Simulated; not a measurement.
# C₂H₆BS radical: one molecule under many settings, part 2 of 2

Gaussian basis; the settings change from run to run. Earlier steps stand in the parts before.

**7. SVWN5/cc-pVTZ-DK**

Set apart from the defaults: multiplicity 4.

The input, in.yaml:

```yaml
crystal:
  periodic: [false, false, false]
  atoms:
    - {symbol: C, position_ang: [0.289607, 1.458148, -0.024901]}
    - {symbol: C, position_ang: [-0.274989, 0.056617, 0.198217]}
    - {symbol: B, position_ang: [0.728084, -1.116384, 0.085550]}
    - {symbol: S, position_ang: [0.588444, -2.821396, -0.260107]}
    - {symbol: H, position_ang: [-0.476357, 2.223283, 0.122006]}
    - {symbol: H, position_ang: [0.679560, 1.568269, -1.038984]}
    - {symbol: H, position_ang: [1.110921, 1.663384, 0.664292]}
    - {symbol: H, position_ang: [-0.681326, -0.018343, 1.218829]}
    - {symbol: H, position_ang: [-1.134714, -0.122114, -0.463369]}
    - {symbol: H, position_ang: [-0.746031, -2.942664, -0.498631]}
basis:
  gaussian: {orbitals: cc-pVTZ-DK}
magnetization: {spin_polarized: true, initial_magnetization: 3}
hamiltonian: {xc: {name: SVWN5}}
output: {forces: true}
```

On the command line:

```
$ dft run in.yaml --threads 4 --pin off --events-out ev --progress --plain --max-ram 10444MiB
```

What it wrote (excerpt; [...] marks lines left out):

```text
Functional definition: SVWN5
  name "SVWN5"
  cite "Dirac, Proc. Camb. Phil. Soc. 26, 376 (1930) doi:10.1017/S0305004100016108"
  cite "Slater, Phys. Rev. 81, 385 (1951) doi:10.1103/PhysRev.81.385"
  cite "Vosko, Wilk & Nusair, Can. J. Phys. 58, 1200 (1980) doi:10.1139/p80-159"
[...]
1173 factors; their error is unknown
[...]
mean field -13643.42003933 eV, -501.3864386033 hartree, gradient 1.2e-5 eV, S^2 3.754207; 6 other end points of the search recorded, 0 dependent functions left out
[...]
reference -13643.42007737 eV, -501.3864400011 hartree; 21, 18 occupied and 187, 190 virtual orbitals, 1173 factors
Total energy: -13643.42007737 eV, -501.3864400011 hartree
Relativity: scalar
Atom 0 at     0.289607     1.458148    -0.024901 Å, force    -0.322175    -1.021749     0.443565 eV/Å
Atom 1 at    -0.274989     0.056617     0.198217 Å, force     0.476808     0.687104    -0.831138 eV/Å
Atom 2 at     0.728084    -1.116384     0.085550 Å, force     1.202655     2.100291     0.821816 eV/Å
Atom 3 at     0.588444    -2.821396    -0.260107 Å, force     0.276777    -1.706118    -0.503756 eV/Å
Atom 4 at    -0.476357     2.223283     0.122006 Å, force    -0.320011     0.297323    -0.029123 eV/Å
Atom 5 at     0.679560     1.568269    -1.038984 Å, force     0.097256     0.012474    -0.409543 eV/Å
Atom 6 at     1.110921     1.663384     0.664292 Å, force     0.237273    -0.014617     0.150712 eV/Å
Atom 7 at    -0.681326    -0.018343     1.218829 Å, force    -0.315940     0.019508     0.677704 eV/Å
Atom 8 at    -1.134714    -0.122114    -0.463369 Å, force    -0.381754     0.094921    -0.200220 eV/Å
Atom 9 at    -0.746031    -2.942664    -0.498631 Å, force    -0.950889    -0.469136    -0.120016 eV/Å
Dipole moment:    -0.417085    -0.181882    -0.036295 e Å
```

It took 19 s on 4 threads of AMD EPYC, shared host; peak memory 0.59 GiB.

Largest force 2.556 eV/Å, dipole 2.19 D, ⟨S²⟩ 3.754.

**8. B2GP-PLYP/aug-cc-pVTZ**

Set apart from the defaults: multiplicity 4.

Changes to in.yaml since step 7:

```diff
@@ -14,5 +14,4 @@
 basis:
-  gaussian: {orbitals: cc-pVTZ-DK}
+  gaussian: {orbitals: aug-cc-pVTZ}
 magnetization: {spin_polarized: true, initial_magnetization: 3}
-hamiltonian: {xc: {name: SVWN5}}
-output: {forces: true}
+hamiltonian: {xc: {name: B2GP-PLYP}}
```

Launched as before.

What it wrote (excerpt; [...] marks lines left out):

```text
Functional definition: B2GP-PLYP
  name "B2GP-PLYP"
  cite "Karton, Tarnopolsky, Lamère, Schatz & Martin, J. Phys. Chem. A 112, 12868 (2008) doi:10.1021/jp801805p"
  cite "Becke, Phys. Rev. A 38, 3098 (1988) doi:10.1103/PhysRevA.38.3098"
  cite "Lee, Yang & Parr, Phys. Rev. B 37, 785 (1988) doi:10.1103/PhysRevB.37.785"
[...]
1826 factors; integrals over basis functions are off by at most 1.3e-3 eV
[...]
mean field -13664.04983702 eV, -502.1445696848 hartree, gradient 4.3e-6 eV, S^2 3.768419; 3 other end points of the search recorded, 0 dependent functions left out
8 core orbitals not correlated: weight in the atoms' cores, before any rotation towards them, 1.000 or more for the frozen orbitals, at most 0.000 for the correlated occupied ones
reference -13664.05000091 eV, -502.1445757078 hartree; 13, 10 occupied and 305, 308 virtual orbitals, 1826 factors
second order -18.50742606 eV of doubles, -0.00000000 eV of singles
Total energy: -13670.71267429 eV, -502.3894244385 hartree
```

Wall time 70 s (4 threads of AMD EPYC, shared host); peak memory 1.5 GiB.

⟨S²⟩ 3.768.

**9. r2SCAN50/cc-pVTZ**

This run has atoms shaken by 0.08 Å, D4 dispersion, high accuracy.

The input, in.yaml:

```yaml
crystal:
  periodic: [false, false, false]
  atoms:
    - {symbol: C, position_ang: [0.266171, 1.415426, -0.107634]}
    - {symbol: C, position_ang: [-0.293229, 0.042978, 0.221641]}
    - {symbol: B, position_ang: [0.790808, -1.127565, -0.115345]}
    - {symbol: S, position_ang: [0.448551, -2.863693, -0.303712]}
    - {symbol: H, position_ang: [-0.423519, 2.294622, 0.092234]}
    - {symbol: H, position_ang: [0.647915, 1.509735, -0.843221]}
    - {symbol: H, position_ang: [1.148452, 1.697290, 0.598243]}
    - {symbol: H, position_ang: [-0.770361, -0.062781, 1.360419]}
    - {symbol: H, position_ang: [-1.221694, -0.115719, -0.531100]}
    - {symbol: H, position_ang: [-0.920757, -3.055040, -0.462664]}
basis:
  gaussian: {orbitals: cc-pVTZ}
magnetization: {spin_polarized: true, initial_magnetization: 1}
hamiltonian: {xc: {name: r2SCAN50}, dispersion: d4}
accuracy: high
output: {forces: true}
```

The command is unchanged.

What it wrote (excerpt; [...] marks lines left out):

```text
Functional definition: r2SCAN50
  name "r2SCAN50"
  cite "Bursch, Neugebauer, Ehlert & Grimme, J. Chem. Phys. 156, 134105 (2022) doi:10.1063/5.0086040"
  cite "Furness, Kaplan, Ning, Perdew & Sun, J. Phys. Chem. Lett. 11, 8208 (2020) doi:10.1021/acs.jpclett.0c02405"
  cite "Furness, Kaplan, Ning, Perdew & Sun, J. Phys. Chem. Lett. 11, 9248 (2020) doi:10.1021/acs.jpclett.0c03077"
  parent r2scan
[...]
3706 factors; integrals over basis functions are off by at most 8.8e-9 eV
[...]
mean field -13678.11343476 eV, -502.6613973693 hartree, gradient 6.5e-8 eV, S^2 0.756109; 0 other end points of the search recorded, 0 dependent functions left out
[...]
reference -13678.11343630 eV, -502.6613974258 hartree; 20, 19 occupied and 188, 189 virtual orbitals, 3706 factors
Total energy: -13678.17209989 eV, -502.6635532729 hartree
Atom 0 at     0.266171     1.415426    -0.107634 Å, force    -6.886226     0.503749    19.187854 eV/Å
Atom 1 at    -0.293229     0.042978     0.221641 Å, force    -1.915475    -0.889203    -0.235435 eV/Å
Atom 2 at     0.790808    -1.127565    -0.115345 Å, force    -2.309184     0.242926     0.890137 eV/Å
Atom 3 at     0.448551    -2.863693    -0.303712 Å, force    -0.240308    -0.149373    -0.397474 eV/Å
Atom 4 at    -0.423519     2.294622     0.092234 Å, force     0.541048    -1.463078    -0.520186 eV/Å
Atom 5 at     0.647915     1.509735    -0.843221 Å, force     7.768923     1.559970   -17.077070 eV/Å
Atom 6 at     1.148452     1.697290     0.598243 Å, force    -1.584471    -0.821818    -0.812027 eV/Å
Atom 7 at    -0.770361    -0.062781     1.360419 Å, force     1.576333     0.289591    -3.303355 eV/Å
Atom 8 at    -1.221694    -0.115719    -0.531100 Å, force     2.030501     0.054840     1.928398 eV/Å
Atom 9 at    -0.920757    -3.055040    -0.462664 Å, force     1.018858     0.672396     0.339158 eV/Å
Dipole moment:    -0.304461     0.146501    -0.008500 e Å
```

It took 73 s on 4 threads of AMD EPYC, shared host; peak memory 1.5 GiB.

Largest force 20.392 eV/Å, dipole 1.62 D, ⟨S²⟩ 0.756.

**10. PBEsol/6-31G***

This run has restricted open-shell orbitals, coordinates scaled by 1.25, D4 dispersion, relativity set to none, high accuracy.

The input, in.yaml:

```yaml
crystal:
  periodic: [false, false, false]
  atoms:
    - {symbol: C, position_ang: [0.362009, 1.822685, -0.031127]}
    - {symbol: C, position_ang: [-0.343737, 0.070772, 0.247771]}
    - {symbol: B, position_ang: [0.910105, -1.395480, 0.106937]}
    - {symbol: S, position_ang: [0.735555, -3.526745, -0.325133]}
    - {symbol: H, position_ang: [-0.595446, 2.779104, 0.152508]}
    - {symbol: H, position_ang: [0.849451, 1.960337, -1.298730]}
    - {symbol: H, position_ang: [1.388651, 2.079230, 0.830365]}
    - {symbol: H, position_ang: [-0.851657, -0.022929, 1.523536]}
    - {symbol: H, position_ang: [-1.418392, -0.152642, -0.579212]}
    - {symbol: H, position_ang: [-0.932539, -3.678330, -0.623288]}
basis:
  gaussian: {orbitals: "6-31G*"}
magnetization: {spin_polarized: false, initial_magnetization: 1}
hamiltonian: {xc: {name: PBEsol}, dispersion: d4, pseudopotentials: {relativity: none}}
accuracy: high
output: {forces: true}
```

Launched as before.

What it wrote (excerpt; [...] marks lines left out):

```text
Functional definition: PBEsol
  name "PBEsol"
  cite "Perdew et al., Phys. Rev. Lett. 100, 136406 (2008) doi:10.1103/PhysRevLett.100.136406"
  cite "Perdew, Burke & Ernzerhof, Phys. Rev. Lett. 77, 3865 (1996) doi:10.1103/PhysRevLett.77.3865"
  parent pbesol
[...]
1738 factors; integrals over basis functions are off by at most 9.2e-9 eV
[...]
mean field -13634.79052552 eV, -501.0693098199 hartree, gradient 9.6e-8 eV, S^2 0.750000; 1 other end points of the search recorded, 0 dependent functions left out
[...]
reference -13634.79052872 eV, -501.0693099376 hartree; 20, 19 occupied and 56, 57 virtual orbitals, 1738 factors
Total energy: -13634.85240631 eV, -501.0715838969 hartree
Atom 0 at     0.362009     1.822685    -0.031127 Å, force     0.420907     0.412913    -0.138976 eV/Å
Atom 1 at    -0.343737     0.070772     0.247771 Å, force    -1.120195    -0.184333     0.412754 eV/Å
Atom 2 at     0.910105    -1.395480     0.106937 Å, force    -2.248895    -0.212037    -0.376147 eV/Å
Atom 3 at     0.735555    -3.526745    -0.325133 Å, force    -3.166629     3.127409     0.089184 eV/Å
Atom 4 at    -0.595446     2.779104     0.152508 Å, force     2.864735    -3.143911    -0.524208 eV/Å
Atom 5 at     0.849451     1.960337    -1.298730 Å, force    -1.580563    -0.581124     3.942949 eV/Å
Atom 6 at     1.388651     2.079230     0.830365 Å, force    -3.250999    -0.942836    -2.635377 eV/Å
Atom 7 at    -0.851657    -0.022929     1.523536 Å, force     1.577602     0.395561    -3.759102 eV/Å
Atom 8 at    -1.418392    -0.152642    -0.579212 Å, force     3.257797     0.775896     2.398550 eV/Å
Atom 9 at    -0.932539    -3.678330    -0.623288 Å, force     3.246240     0.352464     0.590374 eV/Å
Dipole moment:    -0.289572     0.356756     0.022228 e Å
```

It took 10 s on 4 threads of AMD EPYC, shared host.

Largest force 4.452 eV/Å, dipole 2.21 D.

**11. The runs in one table**

| level | charge | multiplicity | geometry | functions | energy (eV) | time |
| --- | --- | --- | --- | --- | --- | --- |
| wB97/aug-cc-pVDZ | 0 | 2 | relaxed | 150 | -13682.013 | 64 s |
| BHLYP/aug-pcseg-2 | 0 | 2 | relaxed | 326 | -13682.499 | 21 s |
| r2SCAN50/cc-pVTZ-DK | 0 | 2 | shaken | 208 | -13702.045 | 56 s |
| rPW86-PBE/STO-3G | 0 | 2 | relaxed | 30 | -13543.441 | 3.8 s |
| RPBE/def2-mTZVPP | 0 | 4 | scaled | 114 | -13675.177 | 10 s |
| SVWN5/cc-pVTZ-DK | 0 | 4 | relaxed | 208 | -13643.420 | 19 s |
| B2GP-PLYP/aug-cc-pVTZ | 0 | 4 | relaxed | 326 | -13670.713 | 70 s |
| r2SCAN50/cc-pVTZ | 0 | 2 | shaken | 208 | -13678.172 | 73 s |
| PBEsol/6-31G* | 0 | 2 | scaled | 76 | -13634.852 | 10 s |

**12. What came out**

The summary covers parts 1 to 2.

| quantity | value |
| --- | --- |
| runs | 9 |
| quickest | rPW86-PBE/STO-3G, 3.8 s |
| slowest | r2SCAN50/cc-pVTZ, 73 s |
| spread of total energies, same state and geometry | 139.1 eV |

**Reading.** r2SCAN50/cc-pVTZ took 19 times as long as rPW86-PBE/STO-3G. The jobs differ in tasks and options as well as level. The totals spread over 139 eV; they can't be compared across methods or bases. At the PBE0-D4/def2-TZVP geometry and in the same state, the sound runs without point charges leave forces up to 1.36 eV/Å (rPW86-PBE/STO-3G), against 34.9 eV/Å where the atoms were moved.
